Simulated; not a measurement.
# B2W: relaxation and properties

This session takes B2W and sets out to relax cell and atoms.

Method: DFT PBE, scalar-relativistic, plane waves, PAW.

## Step 1: The structure to begin with

The structure is hexagonal, space group P6_3/mmc (No. 194). Conventional cell: a = 2.983 Å, b = 2.983 Å, c = 13.879 Å, α = 90.00°, β = 90.00°, γ = 120.00°. B (site symmetry 3m) has 3 B at 1.85 Å and 4 W at 2.25 to 2.33 Å as nearest neighbours. B (site symmetry -6m2) is surrounded by 3 B at 1.72 Å and 6 W at 2.32 Å. Around W (site symmetry 3m) lie 10 B at 2.25 to 2.33 Å.

Coordinates:

```
B W
1.0
     2.98310    0.00000    0.00000
    -1.49155    2.58344    0.00000
     0.00000    0.00000   13.87900
B W
8 4
Cartesian
  0.0000 1.7223 13.5417
  1.4916 0.8611 6.6022
  0.0000 1.7223 7.2768
  1.4916 0.8611 0.3373
  0.0000 1.7223 10.4093
  1.4916 0.8611 3.4697
  0.0000 0.0000 3.4697
  0.0000 0.0000 10.4093
  0.0000 1.7223 1.9096
  1.4916 0.8611 8.8491
  0.0000 1.7223 5.0299
  1.4916 0.8611 11.9694
```

Source of the structure: the Crystallography Open Database.

## Step 2: Probe: one point at the start

File input.yaml:

```yaml
crystal:
  lattice:
    - [2.9831, 0.0, 0.0]
    - [-1.49155, 2.583440382, 0.0]
    - [0.0, 0.0, 13.879]
  atoms:
    - { symbol: B, position: [0.3333333333, 0.6666666667, 0.9757] }
    - { symbol: B, position: [0.6666666667, 0.3333333333, 0.4757] }
    - { symbol: B, position: [0.3333333333, 0.6666666667, 0.5243] }
    - { symbol: B, position: [0.6666666667, 0.3333333333, 0.0243] }
    - { symbol: B, position: [0.3333333333, 0.6666666667, 0.75] }
    - { symbol: B, position: [0.6666666667, 0.3333333333, 0.25] }
    - { symbol: B, position: [0.0, 0.0, 0.25] }
    - { symbol: B, position: [0.0, 0.0, 0.75] }
    - { symbol: W, position: [0.3333333333, 0.6666666667, 0.13759] }
    - { symbol: W, position: [0.6666666667, 0.3333333333, 0.63759] }
    - { symbol: W, position: [0.3333333333, 0.6666666667, 0.36241] }
    - { symbol: W, position: [0.6666666667, 0.3333333333, 0.86241] }
basis:
  ecutwfc: 420
kpoints:
  mp_grid: { grid: [9, 9, 2] }
hamiltonian:
  xc: pbe
scf:
  occupations: { method: gaussian, width: 0.1 }
output:
  forces: true
  stress: true
  eigenvalues: true
```

On the command line:

```sh
dft run input.yaml --threads 2 --pin off --max-ram 5120MiB --backend cpu --events-out ev --progress --plain --runs-dir out
```

Output:

```text
[... 33 lines left out ...]
SCF 1 converged in 6 iterations: F = -42790.422835 eV  dr2 = 4.21e-8
SCF converged after 6 iterations
Free energy (F): -42790.422835 eV
Harris-Foulkes:  -42790.422835 eV  (|F-HF|=1.38e-8)
Internal energy: -42790.413094 eV  (E = F + TS)
E sigma→0 (E₀):  -42790.417965 eV
Entropy (-TS):   -0.009742 eV (-0.812 meV/atom)
Fermi energy:    19.712930 eV
--- Per-component energies (eV) ---
  E_band       = -254.465415
  E_kinetic    = 2227.603092
  E_local      = -3149.348051  (includes V_loc(G=0)·N_el)
  E_nonlocal   = 90.398945
  E_hartree    = 1189.859872
  E_xc         = -1338.495329
  E_vxc        = -1278.478725  (∫ρ·V_xc dr)
  E_paw        = -34880.786193  (= ΣΔE_a)
  E_vpaw       = -524.361420  (= ΣTr[D̂ρ^β])
  E_aug_tail   = -0.000277  (compensation charges beyond the density's cutoff)
  E_ewald      = -6929.645151
  E_smearing   = -0.009742  (= −TS)
  E_closure    = 0.000000  (closes the sum)
  Σ components = -42790.422835   (vs F -42790.422835, Δ=0.00e0)
--- Forces (eV/Å), atoms counted from 1 ---
  atom   1  B      0.00000000    -0.00000000     0.38851453
  atom   2  B      0.00000000     0.00000000     0.38851453
  atom   3  B     -0.00000000    -0.00000000    -0.38851453
  atom   4  B     -0.00000000     0.00000000    -0.38851453
  atom   5  B      0.00000000     0.00000000     0.00000000
  atom   6  B      0.00000000    -0.00000000     0.00000000
  atom   7  B     -0.00000000     0.00000000     0.00000000
  atom   8  B     -0.00000000    -0.00000000     0.00000000
  atom   9  W     -0.00000000     0.00000000    -1.08419538
  atom  10  W      0.00000000    -0.00000000    -1.08419538
  atom  11  W     -0.00000000     0.00000000     1.08419538
  atom  12  W      0.00000000    -0.00000000     1.08419538
  max |Σ_I F_I| component: 6.25e-17 eV/Å
--- Stress (GPa, compression-positive) ---
       13.073981       0.000000       0.000000
       -0.000000      13.073981       0.000000
        0.000000       0.000000      11.069457
  P = ⅓ Tr σ = 12.4058 GPa (124.058 kbar)
--- Band table (eV; the first three rows and the last of 24) ---
  k-point 0: bands = ["-54.8777", "-54.8776", "-54.8711", "-54.8709", "-19.4823", "-19.4673", "-19.2957", "-19.2799", "-18.9080", "-18.9080", "-18.9070", "-18.9070", "-18.8919", "-18.8919", "-18.8909", "-18.8909", "4.0739", "4.3570", "6.4733", "7.4781", "9.2555", "10.7225", "12.5785", "13.6066", "14.8492", "14.8492", "14.8832", "14.8832", "15.5137", "15.8208", "17.1643", "17.1643", "17.2068", "17.2068", "17.6446", "17.6446", "17.9683", "17.9683", "18.1256", "18.5214", "19.0296", "19.0296", "20.1051", "20.1051", "20.4928", "20.4928", "20.6829", "20.6829", "22.2851", "22.2851"]
  k-point 1: bands = ["-54.8776", "-54.8776", "-54.8710", "-54.8710", "-19.4752", "-19.4752", "-19.2875", "-19.2875", "-18.9076", "-18.9076", "-18.9076", "-18.9076", "-18.8914", "-18.8914", "-18.8914", "-18.8914", "4.2011", "4.2011", "6.9147", "6.9147", "9.9878", "9.9878", "13.1558", "13.1558", "14.8664", "14.8664", "14.8664", "14.8664", "15.6765", "15.6765", "17.1536", "17.1536", "17.1536", "17.1536", "17.8481", "17.8481", "17.8481", "17.8481", "18.3172", "18.3172", "19.3643", "19.3643", "19.3643", "19.3643", "20.8137", "20.8137", "20.8137", "20.8137", "22.7320", "22.7320"]
  k-point 2: bands = ["-54.8728", "-54.8727", "-54.8662", "-54.8661", "-19.4681", "-19.4540", "-19.2832", "-19.2684", "-18.9849", "-18.9841", "-18.9675", "-18.9666", "-18.9260", "-18.9249", "-18.9093", "-18.9082", "4.3251", "4.5838", "6.7262", "7.5938", "9.6612", "11.0078", "12.6943", "13.8431", "14.0642", "14.0845", "14.5981", "14.6457", "15.1665", "15.6578", "16.5414", "16.7438", "16.9095", "16.9393", "17.2057", "17.5444", "17.6361", "17.8787", "18.0324", "18.0360", "18.9569", "19.6769", "20.1857", "20.3599", "20.5176", "21.1270", "21.1421", "21.6096", "22.0588", "22.2939"]
  k-point 23: bands = ["-54.8306", "-54.8306", "-54.8242", "-54.8242", "-19.3582", "-19.3582", "-19.3469", "-19.3469", "-19.3393", "-19.3393", "-19.3321", "-19.3321", "-19.3213", "-19.3213", "-19.1709", "-19.1709", "8.5927", "8.5927", "8.6055", "8.6055", "9.9424", "9.9424", "11.3993", "11.3993", "11.9151", "11.9151", "12.8243", "12.8243", "14.3237", "14.3237", "14.4687", "14.4687", "15.2185", "15.2185", "15.8637", "15.8637", "16.9931", "16.9931", "19.6289", "19.6289", "21.0312", "21.0312", "21.1382", "21.1382", "22.4416", "22.4416", "23.0959", "23.0959", "24.6521", "24.6521"]
```

It took 2.8 s on 2 threads of Arm Neoverse V2, shared host; peak memory 0.43 GiB.

The probe gives pressure 12.4 GPa, largest force 1.08 eV/Å, gap on this mesh none (metal). With stress or forces this large, a rough relaxation on a coarse mesh goes ahead of the careful one.

(Continued in part 2 of 3.)
